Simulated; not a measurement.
**C₂H₇BFN: inputs that go wrong**

Aim: try 3 inputs for C₂H₇BFN as typed, read how each ends, and find what has to change.

Method: the settings change from run to run; program: unnamed code, Gaussian basis.

### 1 The relaxed structure

An earlier PBE0-D4 in a triple-zeta def2 set relaxation fixed the geometry.

SMILES `CCB(N)F`, 12 atoms, charge 0, spin multiplicity 1.

Atoms are counted from 1 here; the program's logs count them from 0.

Bond lengths: C1–C2 1.529 Å, C1–H6 1.092 Å, C1–H7 1.093 Å, C1–H8 1.092 Å, C2–B3 1.571 Å, C2–H9 1.098 Å, C2–H10 1.095 Å, B3–N4 1.396 Å, B3–F5 1.348 Å, N4–H11 1.006 Å, N4–H12 1.003 Å. Angles: C2–C1–H6 111.0°, C2–C1–H7 111.3°, C2–C1–H8 111.7°, H6–C1–H7 107.3°, H6–C1–H8 107.8°, H7–C1–H8 107.5°, C1–C2–B3 113.3°, C1–C2–H9 108.9°, C1–C2–H10 110.3°, B3–C2–H9 107.3°, B3–C2–H10 110.9°, H9–C2–H10 105.7°, C2–B3–N4 124.5°, C2–B3–F5 118.6°, N4–B3–F5 116.9°, B3–N4–H11 122.6°, B3–N4–H12 122.9°, H11–N4–H12 114.6°.

### 2 Try 1

Input file in.yaml:

```yaml
crystal:
  periodic: [false, false, false]
  atoms:
    - {symbol: C, position_ang: [-1.566454, 0.098264, -0.278452]}
    - {symbol: C, position_ang: [-0.166330, -0.512022, -0.567589]}
    - {symbol: B, position_ang: [0.758772, 0.382446, 0.079449]}
    - {symbol: N, position_ang: [1.926642, -0.027350, 0.890453]}
    - {symbol: F, position_ang: [1.041110, 1.735865, -0.404773]}
    - {symbol: H, position_ang: [-1.623731, 1.137799, -0.729308]}
    - {symbol: H, position_ang: [-1.838985, 0.409507, 0.893811]}
    - {symbol: H, position_ang: [-2.556921, -0.563159, -0.643213]}
    - {symbol: H, position_ang: [-0.138486, -0.750555, -1.579245]}
    - {symbol: H, position_ang: [-0.260473, -1.494495, 0.097445]}
    - {symbol: H, position_ang: [2.812526, 0.639504, 1.055639]}
    - {symbol: H, position_ang: [1.959337, -0.821198, 1.210224]}
basis:
  gaussian: {orbitals: def2-TZVP}
hamiltonian: {xc: {name: HF}}
correlation: {method: mp2, frozen_orbitals: {C: 9}}
accuracy: high
output: {forces: true}
```

Started as:

```bash
dft run in.yaml --threads 4 --pin off --events-out ev --progress --plain --max-ram 10444MiB
```

The program printed:

```text
Functional definition: HF
  name "HF"
  cite "Fock, Z. Phys. 61, 126 (1930) doi:10.1007/BF01340294"
  parent pbe
  exchange = exact_x
  correlation = 0
Error: "frozen_orbitals" has no count for B
```

It took 0.05 s on 4 threads of Arm Neoverse V2, shared host.

**Diagnosis.** The program refused the input. Frozen orbitals are typed for one element alone, and the program wants a count for each. Its coordinates are also moved off the relaxed structure (shortest distance 0.86 Å, against 1.00 Å), and have to be restored too. To mend it, leave frozen_orbitals out, or give every element a count that its core really has.

### 3 Try 2

Input file in.yaml:

```yaml
crystal:
  periodic: [false, false, false]
  atoms:
    - {symbol: C, position_ang: [-3.653325, 0.312199, -0.549117]}
    - {symbol: C, position_ang: [-0.661104, -1.176044, -0.929464]}
    - {symbol: B, position_ang: [1.995814, 0.835797, -0.012607]}
    - {symbol: N, position_ang: [4.276946, -0.039403, 1.848857]}
    - {symbol: F, position_ang: [2.123984, 3.597791, -1.084608]}
    - {symbol: H, position_ang: [-3.745492, 2.384541, -1.760929]}
    - {symbol: H, position_ang: [-4.094573, 0.813361, 1.761471]}
    - {symbol: H, position_ang: [-5.444404, -1.081391, -1.340694]}
    - {symbol: H, position_ang: [-0.360199, -1.748122, -3.257400]}
    - {symbol: H, position_ang: [-0.608829, -3.265236, 0.268087]}
    - {symbol: H, position_ang: [5.969849, 1.289148, 2.363429]}
    - {symbol: H, position_ang: [4.370734, -2.044300, 2.767335]}
basis:
  gaussian: {orbitals: cc-pVTZ-DK}
hamiltonian: {xc: {name: revPBE0}}
scf: {lower_state_search: light}
```

The command is unchanged.

The program printed (excerpt; [...] marks lines left out):

```text
Functional definition: revPBE0
  name "revPBE0"
  cite "Zhang & Yang, Phys. Rev. Lett. 80, 890 (1998) doi:10.1103/PhysRevLett.80.890"
  cite "Adamo & Barone, J. Chem. Phys. 110, 6158 (1999) doi:10.1063/1.478522"
  cite "Perdew, Burke & Ernzerhof, Phys. Rev. Lett. 77, 3865 (1996) doi:10.1103/PhysRevLett.77.3865"
[...]
1305 factors; their error is unknown
[...]
mean field -7023.86269758 eV, -258.1221931908 hartree, gradient 1.3e-5 eV, S^2 0.000000; 10 other end points of the search recorded, 0 dependent functions left out
reference -7023.86276123 eV, -258.1221955299 hartree; 20, 20 occupied and 228, 228 virtual orbitals, 1305 factors
Total energy: -7023.86276123 eV, -258.1221955299 hartree
Relativity: scalar
```

Run time: 13 s. Hardware: 4 threads of Arm Neoverse V2, shared host; peak memory 0.58 GiB.

Diagnosis: It ended without an error, which proves nothing about the input. The geometry is stretched to more than twice its size. The shortest distance is 2.21 Å (N4–H12), against 1.00 Å in the relaxed molecule. Its energy is no property of the relaxed molecule. To mend it, use the relaxed coordinates.

### 4 Try 3

Input file in.yaml:

```yaml
crystal:
  periodic: [false, false, false]
  atoms:
    - {symbol: C, position_ang: [-1.749257, 0.239947, -0.211032]}
    - {symbol: C, position_ang: [-0.243405, -0.498780, -0.517202]}
    - {symbol: B, position_ang: [1.009468, 0.410386, 0.132474]}
    - {symbol: N, position_ang: [1.972784, -0.018072, 0.946020]}
    - {symbol: F, position_ang: [0.757492, 1.645162, -0.588408]}
    - {symbol: H, position_ang: [-1.842772, 0.866999, -0.938565]}
    - {symbol: H, position_ang: [-1.844218, 0.435719, 0.850810]}
    - {symbol: H, position_ang: [-2.517841, -0.418679, -0.700733]}
    - {symbol: H, position_ang: [-0.118224, -0.760319, -1.497151]}
    - {symbol: H, position_ang: [-0.336094, -1.399195, 0.116542]}
    - {symbol: H, position_ang: [2.638583, 0.682685, 1.051861]}
    - {symbol: H, position_ang: [2.128086, -1.017675, 1.294957]}
basis:
  gaussian: {orbitals: "6-31++G**"}
total_charge: 4
magnetization: {spin_polarized: true, initial_magnetization: 0}
hamiltonian: {xc: {name: wB97M-V}}
accuracy: high
output: {forces: true}
```

The command is unchanged.

The program printed:

```text
Functional definition: wB97M-V
  name "wB97M-V"
  cite "Mardirossian & Head-Gordon, J. Chem. Phys. 144, 214110 (2016) doi:10.1063/1.4952647"
  cite "Becke, J. Chem. Phys. 107, 8554 (1997) doi:10.1063/1.475007"
  cite "Vydrov & Van Voorhis, J. Chem. Phys. 133, 244103 (2010) doi:10.1063/1.3521275"
  # Of w^i u^j: cxij and so on, Table III.
  parameter omega = 0.3/bohr
  parameter cx = 0.15
  parameter cx01 = 1.007
  parameter cx10 = 0.259
  parameter css00 = 0.443
  parameter css04 = -1.437
  parameter css10 = -4.535
  parameter css20 = -3.390
  parameter css43 = 4.278
  parameter cos00 = 1.000
  parameter cos10 = 1.358
  parameter cos20 = 2.924
  parameter cos21 = -8.812
  parameter cos60 = -1.390
  parameter cos61 = 9.142
  parameter b = 6.0
  parameter c = 0.01
  gx(w, u) = 1 - cx + cx01*u + cx10*w
  gss(w, u) = css00 + css04*u^4 + css10*w + css20*w^2 + css43*w^4*u^3
  gos(w, u) = cos00 + cos10*w + (cos20 + cos21*u)*w^2 + (cos60 + cos61*u)*w^6
  exchange = spin_sum(e_x_unif_sr(omega)*gx(b97_w, b97_u_x)) + cx*exact_x_sr(omega) + exact_x_lr(omega)
  correlation = spin_sum(e_c_pw_mod_same_spin*gss(b97_w, b97_u_same))
      + integral(e_c_pw_mod_opposite_spin*gos(b97_w_opposite, b97_u_opposite)) + vv10(b, c)
3029 factors; integrals over basis functions are off by at most 3.6e-9 eV
537 factors; integrals over basis functions are off by at most 2.4e-9 eV
mean field evaluation 1: about -6929.2451 eV, gradient 1.1e2 eV
mean field evaluation 2: about -6392.8103 eV, gradient 2.5e2 eV
mean field evaluation 4: about -6885.1767 eV, gradient 1.3e2 eV
mean field evaluation 8: about -6986.7298 eV, gradient 2.8e0 eV
mean field evaluation 16: about -6987.3278 eV, gradient 6.0e-1 eV
mean field evaluation 32: about -6987.3371 eV, gradient 7.5e-4 eV
mean field evaluation 64: about -6989.2216 eV, gradient 4.3e-2 eV
Error: SIGTERM received: run cancelled behind 89 evaluations of the mean field
```

It took 92 s on 4 threads of Arm Neoverse V2, shared host.

What is wrong: The run hit its time limit. The charge is far from anything that the molecule holds. Its coordinates are also moved off the relaxed structure (shortest distance 0.97 Å, against 1.00 Å), and have to be restored too. It asks for charge +4; the species has 0. To mend it, type the charge that the molecule really has.

### 5 How the tries ended

```csv
try,level,ended,cause,time
1,MP2/def2-TZVP,refused,"frozen orbitals are typed for one element alone, and the program wants a count for each",0.05 s
2,revPBE0/cc-pVTZ-DK,converged,the geometry is stretched to more than twice its size,13 s
3,wB97M-V/6-31++G**,timeout,the charge is far from anything that the molecule holds,92 s
```

1 refused, 1 converged, 1 timeout. A refusal costs next to no computing time. The dangerous case is the input that converges on a wrong geometry, charge, spin, basis or grid: often only a look at the input shows it.
